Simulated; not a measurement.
# Excited configurations of Xe³⁺

How tightly is the outer electron of Xe³⁺ held in higher orbitals? Ground state, ion and excited configurations are run in turn.

Method: Dirac Kohn-Sham, BLYP, spin-unpolarised, spherical densities, finite nucleus; open shells fill j = l - 1/2 first. Code: a radial shooting solver on a logarithmic mesh, Libxc functionals.

### 1 Starting point

```
element            : xenon (Z = 54)
charge             : +3
electrons          : 51
configuration      : [Kr] 4d10 5s2 5p3
nuclear rms radius : 4.7859 fm
```

### 2 Ground configuration: [Kr] 4d10 5s2 5p3

Settings of this run:

```text
Z 54
configuration [Kr] 4d10 5s2 5p3
relativity Dirac
functional b88,lyp
spin unpolarised
j_filling energy
nucleus finite rms 4.7859 fm
c 137.035999084
```

### 3 The ion: [Kr] 4d10 5s2 5p2

Input: that of step 2 with these lines changed.

```diff
@@ -1,3 +1,3 @@
 Z 54
-configuration [Kr] 4d10 5s2 5p3
+configuration [Kr] 4d10 5s2 5p2
 relativity Dirac
```

### 4 Outer electron in 4f: [Kr] 4d10 5s2 5p2 4f1

Input: that of step 3 with these lines changed.

```diff
@@ -1,3 +1,3 @@
 Z 54
-configuration [Kr] 4d10 5s2 5p2
+configuration [Kr] 4d10 5s2 5p2 4f1
 relativity Dirac
```

### 5 Outer electron in 5d: [Kr] 4d10 5s2 5p2 5d1

Input: that of step 4 with these lines changed.

```diff
@@ -1,3 +1,3 @@
 Z 54
-configuration [Kr] 4d10 5s2 5p2 4f1
+configuration [Kr] 4d10 5s2 5p2 5d1
 relativity Dirac
```

### 6 Outer electron in 5f: [Kr] 4d10 5s2 5p2 5f1

Input: that of step 5 with these lines changed.

```diff
@@ -1,3 +1,3 @@
 Z 54
-configuration [Kr] 4d10 5s2 5p2 5d1
+configuration [Kr] 4d10 5s2 5p2 5f1
 relativity Dirac
```

### 7 Outer electron in 6s: [Kr] 4d10 5s2 5p2 6s1

Input: that of step 6 with these lines changed.

```diff
@@ -1,3 +1,3 @@
 Z 54
-configuration [Kr] 4d10 5s2 5p2 5f1
+configuration [Kr] 4d10 5s2 5p2 6s1
 relativity Dirac
```

### 8 Outer electron in 6p: [Kr] 4d10 5s2 5p2 6p1

Input: that of step 7 with these lines changed.

```diff
@@ -1,3 +1,3 @@
 Z 54
-configuration [Kr] 4d10 5s2 5p2 6s1
+configuration [Kr] 4d10 5s2 5p2 6p1
 relativity Dirac
```

### 9 Outer electron in 6d: [Kr] 4d10 5s2 5p2 6d1

Input: that of step 8 with these lines changed.

```diff
@@ -1,3 +1,3 @@
 Z 54
-configuration [Kr] 4d10 5s2 5p2 6p1
+configuration [Kr] 4d10 5s2 5p2 6d1
 relativity Dirac
```

### 10 Outer electron in 6f: [Kr] 4d10 5s2 5p2 6f1

Input: that of step 9 with these lines changed.

```diff
@@ -1,3 +1,3 @@
 Z 54
-configuration [Kr] 4d10 5s2 5p2 6d1
+configuration [Kr] 4d10 5s2 5p2 6f1
 relativity Dirac
```

### 11 Outer electron in 7s: [Kr] 4d10 5s2 5p2 7s1

Input: that of step 10 with these lines changed.

```diff
@@ -1,3 +1,3 @@
 Z 54
-configuration [Kr] 4d10 5s2 5p2 6f1
+configuration [Kr] 4d10 5s2 5p2 7s1
 relativity Dirac
```

### 12 Outer electron in 7p: [Kr] 4d10 5s2 5p2 7p1

Input: that of step 11 with these lines changed.

```diff
@@ -1,3 +1,3 @@
 Z 54
-configuration [Kr] 4d10 5s2 5p2 7s1
+configuration [Kr] 4d10 5s2 5p2 7p1
 relativity Dirac
```

### 13 Outer electron in 7d: [Kr] 4d10 5s2 5p2 7d1

Input: that of step 12 with these lines changed.

```diff
@@ -1,3 +1,3 @@
 Z 54
-configuration [Kr] 4d10 5s2 5p2 7p1
+configuration [Kr] 4d10 5s2 5p2 7d1
 relativity Dirac
```

### 14 Outer electron in 7f: [Kr] 4d10 5s2 5p2 7f1

Input: that of step 13 with these lines changed.

```diff
@@ -1,3 +1,3 @@
 Z 54
-configuration [Kr] 4d10 5s2 5p2 7d1
+configuration [Kr] 4d10 5s2 5p2 7f1
 relativity Dirac
```

What does the calculation give? Wanted: for each run, outer orbital; excitation; binding; n*; quantum defect; <r>.

As calculated:

| outer orbital | excitation (eV) | binding (eV) | n* | quantum defect | <r> (bohr) |
| --- | --- | --- | --- | --- | --- |
| 4f | 21.013 | 20.457 | 3.262 | 0.738 | 2.107 |
| 5d | 16.126 | 25.343 | 2.931 | 2.069 | 2.720 |
| 5f | 28.993 | 12.477 | 4.177 | 0.823 | 4.954 |
| 6s | 18.453 | 23.017 | 3.075 | 2.925 | 3.687 |
| 6p | 22.147 | 19.323 | 3.356 | 2.644 | 4.146 |
| 6d | 27.835 | 13.635 | 3.996 | 2.004 | 5.460 |
| 6f | 32.942 | 8.527 | 5.053 | 0.947 | 8.229 |
| 7s | 28.209 | 13.260 | 4.052 | 2.948 | 6.364 |
| 7p | 29.800 | 11.670 | 4.319 | 2.681 | 7.004 |
| 7d | 32.549 | 8.921 | 4.940 | 2.060 | 8.694 |
| 7f | 35.329 | 6.140 | 5.954 | 1.046 | 12.16 |

What this shows: Binding is E(ion) − E, and n* = 4/√(2·binding) in atomic units. The Δ-SCF energy to the ion that was run is 41.470 eV (NIST's first ionisation energy, to the ion's ground state: 42.2 eV, measured). Mean quantum defects: f 0.89, d 2.04, s 2.94, p 2.66. They fall with l, since high-l orbitals stay out of the core. Self-interaction in the functional shifts them, so they are the method's values and not measured ones. Spin polarisation and multiplet splitting are left out, so open shells lie too high by an amount that depends on their filling.

**Sources of the measured values.**

NIST reports: ionisation energy of Xe³⁺ 42.2 ± 0.2 eV.

Run times: 13 timed runs behind this took 0.17 to 0.3 s of wall time each (median 0.19 s), on one thread (processor not recorded).
